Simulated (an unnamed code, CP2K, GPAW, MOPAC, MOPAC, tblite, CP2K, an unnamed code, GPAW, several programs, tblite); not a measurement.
**What cheap methods get right for SrO**

SrO is computed with 10 methods, up to r2SCAN.

Program: MOPAC, tblite, CP2K, the unnamed code, GPAW (versions at each run). Level of theory: no spin polarisation, static lattice; gaps from single points on the cell relaxed beforehand with r²SCAN. These are calculated values, not measurements.

4 further runs of the same task are left out: 4 set aside as unsound or not needed.

### 1 The starting structure

It takes space group P6_3/mmc (No. 194, hexagonal). Conventional cell: a = 3.547 Å, b = 3.547 Å, c = 6.208 Å, α = 90.00°, β = 90.00°, γ = 120.00°. Around Sr (site symmetry -6m2) lie 6 O at 2.57 Å. Around O (site symmetry -3m) lie 6 Sr at 2.57 Å.

As a file:

```
Sr O
1.0
     3.54713    0.00000    0.00000
    -1.77356    3.07190    0.00000
     0.00000    0.00000    6.20834
Sr O
2 2
Direct
  0.33333 0.66667 0.25000
  0.66667 0.33333 0.75000
  0.00000 0.00000 0.00000
  0.00000 0.00000 0.50000
```

The structure type (database structure) is imposed and need not be the compound's stable one.

### 2 PM6 (semi-empirical, MOPAC 23.2.5)

The gap of PM6 and PM7 is a difference of Hartree-Fock-like orbital energies, with no screening; it often comes out too large, and it hangs on the parameters.

Input file run.mop:

```
PM6 1SCF GRADIENTS AUX(PRECISION=6) THREADS=1
crystal as a cluster of 3x3x2 conventional cells

Sr 0.000000 1 2.047935 1 1.552086 1
Sr 1.773564 1 1.023968 1 4.656257 1
O 0.000000 1 0.000000 1 0.000000 1
O 0.000000 1 0.000000 1 3.104171 1
Sr 0.000000 1 2.047935 1 7.760428 1
Sr 1.773564 1 1.023968 1 10.864599 1
O 0.000000 1 0.000000 1 6.208342 1
O 0.000000 1 0.000000 1 9.312513 1
Sr -1.773564 1 5.119838 1 1.552086 1
Sr 0.000000 1 4.095870 1 4.656257 1
O -1.773564 1 3.071903 1 0.000000 1
O -1.773564 1 3.071903 1 3.104171 1
Sr -1.773564 1 5.119838 1 7.760428 1
Sr 0.000000 1 4.095870 1 10.864599 1
O -1.773564 1 3.071903 1 6.208342 1
O -1.773564 1 3.071903 1 9.312513 1
Sr -3.547128 1 8.191741 1 1.552086 1
Sr -1.773564 1 7.167773 1 4.656257 1
O -3.547128 1 6.143805 1 0.000000 1
O -3.547128 1 6.143805 1 3.104171 1
Sr -3.547128 1 8.191741 1 7.760428 1
Sr -1.773564 1 7.167773 1 10.864599 1
O -3.547128 1 6.143805 1 6.208342 1
O -3.547128 1 6.143805 1 9.312513 1
Sr 3.547128 1 2.047935 1 1.552086 1
Sr 5.320692 1 1.023968 1 4.656257 1
O 3.547128 1 -0.000000 1 0.000000 1
O 3.547128 1 -0.000000 1 3.104171 1
Sr 3.547128 1 2.047935 1 7.760428 1
Sr 5.320692 1 1.023968 1 10.864599 1
O 3.547128 1 -0.000000 1 6.208342 1
O 3.547128 1 -0.000000 1 9.312513 1
Sr 1.773564 1 5.119838 1 1.552086 1
Sr 3.547128 1 4.095870 1 4.656257 1
O 1.773564 1 3.071903 1 0.000000 1
O 1.773564 1 3.071903 1 3.104171 1
Sr 1.773564 1 5.119838 1 7.760428 1
Sr 3.547128 1 4.095870 1 10.864599 1
O 1.773564 1 3.071903 1 6.208342 1
O 1.773564 1 3.071903 1 9.312513 1
Sr 0.000000 1 8.191741 1 1.552086 1
Sr 1.773564 1 7.167773 1 4.656257 1
O 0.000000 1 6.143805 1 0.000000 1
O 0.000000 1 6.143805 1 3.104171 1
Sr 0.000000 1 8.191741 1 7.760428 1
Sr 1.773564 1 7.167773 1 10.864599 1
O 0.000000 1 6.143805 1 6.208342 1
O 0.000000 1 6.143805 1 9.312513 1
Sr 7.094255 1 2.047935 1 1.552086 1
Sr 8.867819 1 1.023968 1 4.656257 1
O 7.094255 1 -0.000000 1 0.000000 1
O 7.094255 1 -0.000000 1 3.104171 1
Sr 7.094255 1 2.047935 1 7.760428 1
Sr 8.867819 1 1.023968 1 10.864599 1
O 7.094255 1 -0.000000 1 6.208342 1
O 7.094255 1 -0.000000 1 9.312513 1
Sr 5.320692 1 5.119838 1 1.552086 1
Sr 7.094255 1 4.095870 1 4.656257 1
O 5.320692 1 3.071903 1 0.000000 1
O 5.320692 1 3.071903 1 3.104171 1
Sr 5.320692 1 5.119838 1 7.760428 1
Sr 7.094255 1 4.095870 1 10.864599 1
O 5.320692 1 3.071903 1 6.208342 1
O 5.320692 1 3.071903 1 9.312513 1
Sr 3.547128 1 8.191741 1 1.552086 1
Sr 5.320692 1 7.167773 1 4.656257 1
O 3.547128 1 6.143805 1 0.000000 1
O 3.547128 1 6.143805 1 3.104171 1
Sr 3.547128 1 8.191741 1 7.760428 1
Sr 5.320692 1 7.167773 1 10.864599 1
O 3.547128 1 6.143805 1 6.208342 1
O 3.547128 1 6.143805 1 9.312513 1
Tv 10.641383 1 -0.000000 1 0.000000 1
Tv -5.320692 1 9.215708 1 0.000000 1
Tv 0.000000 1 0.000000 1 12.416684 1
```

Run with:

```
> mopac run.mop
```

Output, shortened:

```text
[...]
           Empirical Formula: O36 Sr36  =    72 atoms
[...]
     SCF FIELD WAS ACHIEVED
[...]
                                                       MOPAC v23.2.5 Linux
          FINAL HEAT OF FORMATION =      -1051.99326 KCAL/MOL =   -4401.53981 KJ/MOL
          H.o.F. per unit cell    =        -29.22204 KCAL, for 36 unit cells, unit cell = O1 Sr1
          GRADIENT NORM           =       1873.11208          =       220.74839 PER ATOM
          IONIZATION POTENTIAL    =          4.133418 EV
          HOMO LUMO ENERGIES (EV) =         -4.133 -1.179
          NO. OF FILLED LEVELS    =        144
          MOLECULAR WEIGHT        =       3730.2984         POINT GROUP:  C1
          VOLUME OF UNIT CELL     =       1217.678 CUBIC ANGSTROMS
          DENSITY                 =          5.087 GRAMS/CC
                              A   =         10.641 ANGSTROMS
                              B   =         10.641 ANGSTROMS
                              C   =         12.417 ANGSTROMS
[...]
                             CARTESIAN COORDINATES
   1   Sr        0.000000000     2.047935000     1.552086000
   2   Sr        1.773564000     1.023968000     4.656257000
   3    O        0.000000000     0.000000000     0.000000000
   4    O        0.000000000     0.000000000     3.104171000
   5   Sr        0.000000000     2.047935000     7.760428000
   6   Sr        1.773564000     1.023968000    10.864599000
   7    O        0.000000000     0.000000000     6.208342000
   8    O        0.000000000     0.000000000     9.312513000
   9   Sr       -1.773564000     5.119838000     1.552086000
  10   Sr        0.000000000     4.095870000     4.656257000
  11    O       -1.773564000     3.071903000     0.000000000
  12    O       -1.773564000     3.071903000     3.104171000
  13   Sr       -1.773564000     5.119838000     7.760428000
[...]
              NET ATOMIC CHARGES AND DIPOLE CONTRIBUTIONS
  ATOM NO.   TYPE          CHARGE      No. of ELECS.   s-Pop       p-Pop
    1         Sr           0.673745        1.3263     0.31133     1.01492
    2         Sr           0.673586        1.3264     0.31142     1.01500
    3          O          -0.673704        6.6737     1.80152     4.87219
    4          O          -0.673687        6.6737     1.80153     4.87216
    5         Sr           0.673731        1.3263     0.31134     1.01493
    6         Sr           0.673722        1.3263     0.31139     1.01489
    7          O          -0.673673        6.6737     1.80154     4.87213
    8          O          -0.673689        6.6737     1.80153     4.87216
    9         Sr           0.673567        1.3264     0.31143     1.01500
   10         Sr           0.673676        1.3263     0.31130     1.01503
   11          O          -0.673652        6.6737     1.80157     4.87209
   12          O          -0.673618        6.6736     1.80160     4.87202
[...]
 * JOB ENDED NORMALLY *
[...]
```

It took 6.2 s on 1 thread of Arm Neoverse N1, shared host; peak memory 0.028 GiB.

Gap 2.95 eV. The 72 atoms of the cluster fold only a few k-points onto the zone centre, so gap and energy may not be converged in the cluster's size.

### 3 PM7 (semi-empirical, MOPAC 23.2.5)

Input file run.mop:

```
PM7 1SCF GRADIENTS AUX(PRECISION=6) THREADS=1
crystal as a cluster of 3x3x2 conventional cells

Sr 0.000000 1 2.047935 1 1.552086 1
Sr 1.773564 1 1.023968 1 4.656257 1
O 0.000000 1 0.000000 1 0.000000 1
O 0.000000 1 0.000000 1 3.104171 1
Sr 0.000000 1 2.047935 1 7.760428 1
Sr 1.773564 1 1.023968 1 10.864599 1
O 0.000000 1 0.000000 1 6.208342 1
O 0.000000 1 0.000000 1 9.312513 1
Sr -1.773564 1 5.119838 1 1.552086 1
Sr 0.000000 1 4.095870 1 4.656257 1
O -1.773564 1 3.071903 1 0.000000 1
O -1.773564 1 3.071903 1 3.104171 1
Sr -1.773564 1 5.119838 1 7.760428 1
Sr 0.000000 1 4.095870 1 10.864599 1
O -1.773564 1 3.071903 1 6.208342 1
O -1.773564 1 3.071903 1 9.312513 1
Sr -3.547128 1 8.191741 1 1.552086 1
Sr -1.773564 1 7.167773 1 4.656257 1
O -3.547128 1 6.143805 1 0.000000 1
O -3.547128 1 6.143805 1 3.104171 1
Sr -3.547128 1 8.191741 1 7.760428 1
Sr -1.773564 1 7.167773 1 10.864599 1
O -3.547128 1 6.143805 1 6.208342 1
O -3.547128 1 6.143805 1 9.312513 1
Sr 3.547128 1 2.047935 1 1.552086 1
Sr 5.320692 1 1.023968 1 4.656257 1
O 3.547128 1 -0.000000 1 0.000000 1
O 3.547128 1 -0.000000 1 3.104171 1
Sr 3.547128 1 2.047935 1 7.760428 1
Sr 5.320692 1 1.023968 1 10.864599 1
O 3.547128 1 -0.000000 1 6.208342 1
O 3.547128 1 -0.000000 1 9.312513 1
Sr 1.773564 1 5.119838 1 1.552086 1
Sr 3.547128 1 4.095870 1 4.656257 1
O 1.773564 1 3.071903 1 0.000000 1
O 1.773564 1 3.071903 1 3.104171 1
Sr 1.773564 1 5.119838 1 7.760428 1
Sr 3.547128 1 4.095870 1 10.864599 1
O 1.773564 1 3.071903 1 6.208342 1
O 1.773564 1 3.071903 1 9.312513 1
Sr 0.000000 1 8.191741 1 1.552086 1
Sr 1.773564 1 7.167773 1 4.656257 1
O 0.000000 1 6.143805 1 0.000000 1
O 0.000000 1 6.143805 1 3.104171 1
Sr 0.000000 1 8.191741 1 7.760428 1
Sr 1.773564 1 7.167773 1 10.864599 1
O 0.000000 1 6.143805 1 6.208342 1
O 0.000000 1 6.143805 1 9.312513 1
Sr 7.094255 1 2.047935 1 1.552086 1
Sr 8.867819 1 1.023968 1 4.656257 1
O 7.094255 1 -0.000000 1 0.000000 1
O 7.094255 1 -0.000000 1 3.104171 1
Sr 7.094255 1 2.047935 1 7.760428 1
Sr 8.867819 1 1.023968 1 10.864599 1
O 7.094255 1 -0.000000 1 6.208342 1
O 7.094255 1 -0.000000 1 9.312513 1
Sr 5.320692 1 5.119838 1 1.552086 1
Sr 7.094255 1 4.095870 1 4.656257 1
O 5.320692 1 3.071903 1 0.000000 1
O 5.320692 1 3.071903 1 3.104171 1
Sr 5.320692 1 5.119838 1 7.760428 1
Sr 7.094255 1 4.095870 1 10.864599 1
O 5.320692 1 3.071903 1 6.208342 1
O 5.320692 1 3.071903 1 9.312513 1
Sr 3.547128 1 8.191741 1 1.552086 1
Sr 5.320692 1 7.167773 1 4.656257 1
O 3.547128 1 6.143805 1 0.000000 1
O 3.547128 1 6.143805 1 3.104171 1
Sr 3.547128 1 8.191741 1 7.760428 1
Sr 5.320692 1 7.167773 1 10.864599 1
O 3.547128 1 6.143805 1 6.208342 1
O 3.547128 1 6.143805 1 9.312513 1
Tv 10.641383 1 -0.000000 1 0.000000 1
Tv -5.320692 1 9.215708 1 0.000000 1
Tv 0.000000 1 0.000000 1 12.416684 1
```

Run with:

```
> mopac run.mop
```

Output, shortened:

```text
[...]
           Empirical Formula: O36 Sr36  =    72 atoms
[...]
     SCF FIELD WAS ACHIEVED
[...]
                                                       MOPAC v23.2.5 Linux
          FINAL HEAT OF FORMATION =      -3462.29063 KCAL/MOL =  -14486.22400 KJ/MOL
          H.o.F. per unit cell    =        -96.17474 KCAL, for 36 unit cells, unit cell = O1 Sr1
          GRADIENT NORM           =        536.19189          =       63.19082 PER ATOM
          IONIZATION POTENTIAL    =          1.646227 EV
          HOMO LUMO ENERGIES (EV) =         -1.646  5.536
          NO. OF FILLED LEVELS    =        144
          MOLECULAR WEIGHT        =       3730.2984         POINT GROUP:  C1
          VOLUME OF UNIT CELL     =       1217.678 CUBIC ANGSTROMS
          DENSITY                 =          5.087 GRAMS/CC
                              A   =         10.641 ANGSTROMS
                              B   =         10.641 ANGSTROMS
                              C   =         12.417 ANGSTROMS
[...]
              NET ATOMIC CHARGES AND DIPOLE CONTRIBUTIONS
  ATOM NO.   TYPE          CHARGE      No. of ELECS.   s-Pop       p-Pop
    1         Sr           1.758214        0.2418     0.22376     0.01803
    2         Sr           1.758213        0.2418     0.22376     0.01803
    3          O          -1.758213        7.7582     1.98330     5.77491
    4          O          -1.758213        7.7582     1.98330     5.77491
    5         Sr           1.758214        0.2418     0.22376     0.01803
    6         Sr           1.758213        0.2418     0.22376     0.01803
    7          O          -1.758213        7.7582     1.98330     5.77491
    8          O          -1.758213        7.7582     1.98330     5.77491
    9         Sr           1.758213        0.2418     0.22376     0.01803
   10         Sr           1.758214        0.2418     0.22376     0.01803
   11          O          -1.758213        7.7582     1.98330     5.77491
   12          O          -1.758213        7.7582     1.98330     5.77491
[...]
 * JOB ENDED NORMALLY *
[...]
```

Wall time 5.3 s (1 thread of Arm Neoverse N1, shared host); peak memory 0.028 GiB.

Gap 7.18 eV. The 72 atoms of the cluster fold only a few k-points onto the zone centre, so gap and energy may not be converged in the cluster's size.

Further single points at scaled volumes (the reference cell, shape and fractional coordinates held; logs not shown):

| volume (Å³/atom) | energy (meV/atom, from the lowest) |
| --- | --- |
| 14.88 | 0.0 |
| 15.90 | 162.1 |
| 16.91 | 277.2 |
| 17.93 | 409.5 |
| 18.94 | 561.2 |

The lowest point lies at the end of the range, so no fit is made.

### 4 GFN1-xTB (tight binding, tblite 0.8.0)

Input file run.py:

```python
import json
from ase import Atoms
from ase.build import make_supercell
from ase.units import Bohr, GPa, Hartree
from tblite.interface import Calculator

atoms = Atoms(['Sr', 'Sr', 'O', 'O'],
              cell=[[3.547128, -0.0, 0.0], [-1.773564, 3.071903, 0.0], [0.0, 0.0, 6.208342]],
              scaled_positions=[[0.333333, 0.666667, 0.25], [0.666667, 0.333333, 0.75], [-0.0, 0.0, 0.0], [0.0, -0.0, 0.5]],
              pbc=True)
cluster = make_supercell(atoms, [[3, 0, 0], [0, 3, 0], [0, 0, 2]])
calc = Calculator('GFN1-xTB', cluster.numbers, cluster.positions / Bohr, lattice=cluster.cell[:] / Bohr, periodic=cluster.pbc)
calc.set('temperature', 0.02 / Hartree)
calc.set('max-iter', 150)
res = calc.singlepoint()
levels = res.get('orbital-energies') * Hartree
nv = round(res.get('orbital-occupations').sum() / 2)
cells = len(cluster) // len(atoms)
out = {'energy_per_cell': res.get('energy') * Hartree / cells, 'homo': levels[nv - 1], 'lumo': levels[nv],
       'stress': (-res.get('virial') * Hartree / cluster.get_volume() / GPa).tolist(), 'charges': res.get('charges')[:len(atoms)].tolist(), 'electrons': 2 * nv / cells}
json.dump(out, open('results.json', 'w'))
for key, value in out.items():
    print(key, value)
```

Run with:

```
> python run.py
```

Output:

```text
------------------------------------------------------------
  cycle        total energy    energy error   density error
------------------------------------------------------------
      1     -117.7953932497  -1.1780378E+02   1.1978087E+00
      2      26137.80713916   2.6255603E+04   3.6393650E+00
      3      6532.610545934  -1.9605197E+04   1.2957471E+00
      4      38771.15215861   3.2238542E+04   3.8622279E+00
      5      16073.65680537  -2.2697495E+04   2.1898113E+00
      6      2952.545064637  -1.3121112E+04   8.4322699E-01
      7     -145.0082085501  -3.0975533E+03   9.1032595E-01
      8      28.78145296654   1.7378966E+02   7.9161957E-01
      9      9171.408580897   9.1426271E+03   1.4975023E+00
     10      6007.569755330  -3.1638388E+03   1.2994468E+00
     11      6117.813116950   1.1024336E+02   1.3133052E+00
     12      6540.605008609   4.2279189E+02   1.3487686E+00
     13      6998.070705151   4.5746570E+02   1.3806572E+00
     14      3132.112122358  -3.8659586E+03   1.0363283E+00
     15     -199.9269235404  -3.3320390E+03   5.7113118E-01
     16      978.2576080030   1.1781845E+03   6.9213644E-01
     17      152.7188181778  -8.2553879E+02   5.4090896E-01
     18     -80.65383108125  -2.3337265E+02   4.1773676E-01
     19      2623.105083422   2.7037589E+03   8.2729510E-01
     20     -168.2736960614  -2.7913788E+03   3.4130272E-01
     21     -180.5853504752  -1.2311654E+01   2.7026459E-01
     22     -200.9034878640  -2.0318137E+01   2.5265794E-01
     23     -148.4797502464   5.2423738E+01   1.7746842E-01
     24     -50.06790321693   9.8411847E+01   2.0126150E-01
     25     -56.23396293034  -6.1660597E+00   1.8282411E-01
     26     -87.26691928768  -3.1032956E+01   1.5874200E-01
     27     -157.8789037663  -7.0611984E+01   9.7957645E-02
[... 12 lines of this table left out ...]
     40     -203.6758530749   5.3981909E-04   1.0645993E-03
     41     -203.6764089790  -5.5590406E-04   6.3391105E-04
     42     -203.6761490219   2.5995705E-04   3.7730228E-04
     43     -203.6764023660  -2.5334403E-04   2.0861411E-04
     44     -203.6763404994   6.1866539E-05   1.5465717E-04
     45     -203.6763296746   1.0824799E-05   1.3740716E-04
     46     -203.6764081342  -7.8459537E-05   6.5236052E-05
     47     -203.6763955840   1.2550128E-05   7.0607649E-05
     48     -203.6764169389  -2.1354843E-05   1.1845047E-05
     49     -203.6764095218   7.4170821E-06   4.0129602E-05
     50     -203.6764137707  -4.2489197E-06   2.5891798E-05
     51     -203.6764167886  -3.0179329E-06   1.2460950E-05
     52     -203.6764168954  -1.0672238E-07   4.7315369E-06
------------------------------------------------------------

energy_per_cell -307.9065335666513
homo 202.188952927841
lumo 207.7137749915542
stress [[-63.84248136835512, -0.1604416954068369, 0.015777237294248958], [-0.1604416954068365, -64.02366649743128, 0.04010014518598859], [0.015777237294248944, 0.04010014518598861, -67.50057818454543]]
charges [1.4852995713012036, 1.4951477676797977, -1.4885988821161937, -1.4787124898310042]
electrons 16.0
```

Gap 5.52 eV; pressure -65.1 GPa. The 72 atoms of the cluster fold only a few k-points onto the zone centre, so gap and energy may not be converged in the cluster's size. The state is unphysical (a highest filled level at 202 eV), so these numbers say nothing of the crystal.

### 5 GFN2-xTB (tight binding, tblite 0.8.0)

Input file run.py:

```python
import json
from ase import Atoms
from ase.build import make_supercell
from ase.units import Bohr, GPa, Hartree
from tblite.interface import Calculator

atoms = Atoms(['Sr', 'Sr', 'O', 'O'],
              cell=[[3.547128, -0.0, 0.0], [-1.773564, 3.071903, 0.0], [0.0, 0.0, 6.208342]],
              scaled_positions=[[0.333333, 0.666667, 0.25], [0.666667, 0.333333, 0.75], [-0.0, 0.0, 0.0], [0.0, -0.0, 0.5]],
              pbc=True)
cluster = make_supercell(atoms, [[3, 0, 0], [0, 3, 0], [0, 0, 2]])
calc = Calculator('GFN2-xTB', cluster.numbers, cluster.positions / Bohr, lattice=cluster.cell[:] / Bohr, periodic=cluster.pbc)
calc.set('temperature', 0.02 / Hartree)
calc.set('max-iter', 150)
res = calc.singlepoint()
levels = res.get('orbital-energies') * Hartree
nv = round(res.get('orbital-occupations').sum() / 2)
cells = len(cluster) // len(atoms)
out = {'energy_per_cell': res.get('energy') * Hartree / cells, 'homo': levels[nv - 1], 'lumo': levels[nv],
       'stress': (-res.get('virial') * Hartree / cluster.get_volume() / GPa).tolist(), 'charges': res.get('charges')[:len(atoms)].tolist(), 'electrons': 2 * nv / cells}
json.dump(out, open('results.json', 'w'))
for key, value in out.items():
    print(key, value)
```

Run with:

```
> python run.py
```

Output:

```text
------------------------------------------------------------
  cycle        total energy    energy error   density error
------------------------------------------------------------
      1     -145.5026449734  -1.4571826E+02   5.5505098E-01
      2     -165.0367051692  -1.9534060E+01   1.8835638E-01
      3     -166.3861653706  -1.3494602E+00   1.2181970E-01
      4     -166.3944264689  -8.2610984E-03   4.9086607E-02
      5     -166.4509811215  -5.6554653E-02   2.4082137E-02
      6     -165.8801710279   5.7081009E-01   8.6476954E-02
      7     -166.4808050847  -6.0063406E-01   1.6398481E-02
      8     -166.4950811609  -1.4276076E-02   1.0444792E-02
      9     -166.4794434595   1.5637701E-02   1.6362330E-02
     10     -166.4968888489  -1.7445389E-02   9.8787948E-03
     11     -166.5052601336  -8.3712847E-03   2.2621278E-03
     12     -166.5053195503  -5.9416717E-05   1.6754576E-03
     13     -166.5052294496   9.0100737E-05   1.7896375E-03
     14     -166.5052127188   1.6730730E-05   1.6490859E-03
     15     -166.5052605911  -4.7872290E-05   1.2538531E-03
     16     -166.5052530157   7.5754489E-06   1.2474350E-03
     17     -166.5052458366   7.1790499E-06   1.2653577E-03
     18     -166.5052468590  -1.0224027E-06   1.2792841E-03
     19     -166.5051424418   1.0441718E-04   1.7119096E-03
     20     -166.5051301854   1.2256428E-05   1.7455389E-03
     21     -166.5051701464  -3.9960955E-05   1.5747735E-03
     22     -166.5051713120  -1.1656220E-06   1.5696819E-03
     23     -166.5051637495   7.5624789E-06   1.6000839E-03
     24     -166.5052409315  -7.7181962E-05   1.2291655E-03
     25     -166.5052710336  -3.0102118E-05   1.0415836E-03
     26     -166.5052674344   3.5992389E-06   1.0654070E-03
     27     -166.5053022677  -3.4833340E-05   8.0840180E-04
     28     -166.5053242152  -2.1947543E-05   5.8810409E-04
     29     -166.5053236330   5.8224748E-07   5.9514055E-04
     30     -166.5053309907  -7.3576653E-06   5.0058984E-04
     31     -166.5053359846  -4.9939636E-06   4.2616016E-04
     32     -166.5053355529   4.3168362E-07   4.3391390E-04
     33     -166.5053403888  -4.8358163E-06   3.4771892E-04
     34     -166.5053437552  -3.3664400E-06   2.6914337E-04
     35     -166.5053441170  -3.6180074E-07   2.6157910E-04
     36     -166.5053450694  -9.5238511E-07   2.3239066E-04
     37     -166.5053475248  -2.4554175E-06   1.2927333E-04
     38     -166.5053485250  -1.0002391E-06   4.0580372E-05
     39     -166.5053485893  -6.4293801E-08   2.7080632E-05
     40     -166.5053486020  -1.2658177E-08   2.3935210E-05
     41     -166.5053486179  -1.5881795E-08   1.8943860E-05
------------------------------------------------------------

energy_per_cell -251.71340646458964
homo -12.952593570789706
lumo -12.70495874928829
stress [[-8.895783442532352, -5.544534795219197e-05, -5.751147206560857e-07], [-5.544534795240627e-05, -8.895848384700944, -2.4269292236679276e-06], [-5.751147205055014e-07, -2.426929223765652e-06, -13.556738687856722]]
charges [0.5048570454684791, 0.5048553194729197, -0.5048665335138245, -0.5048691769717353]
electrons 16.0
```

Gap 0.25 eV; pressure -10.4 GPa. The 72 atoms of the cluster fold only a few k-points onto the zone centre, so gap and energy may not be converged in the cluster's size.

Further single points at scaled volumes (the reference cell, shape and fractional coordinates held; logs not shown):

| volume (Å³/atom) | energy (meV/atom, from the lowest) |
| --- | --- |
| 14.88 | 0.0 |
| 15.90 | 46.0 |
| 16.91 | 106.6 |
| 17.93 | 176.5 |
| 18.94 | 251.0 |

The lowest point lies at the end of the range, so no fit is made.

[end of part 1 of 2]
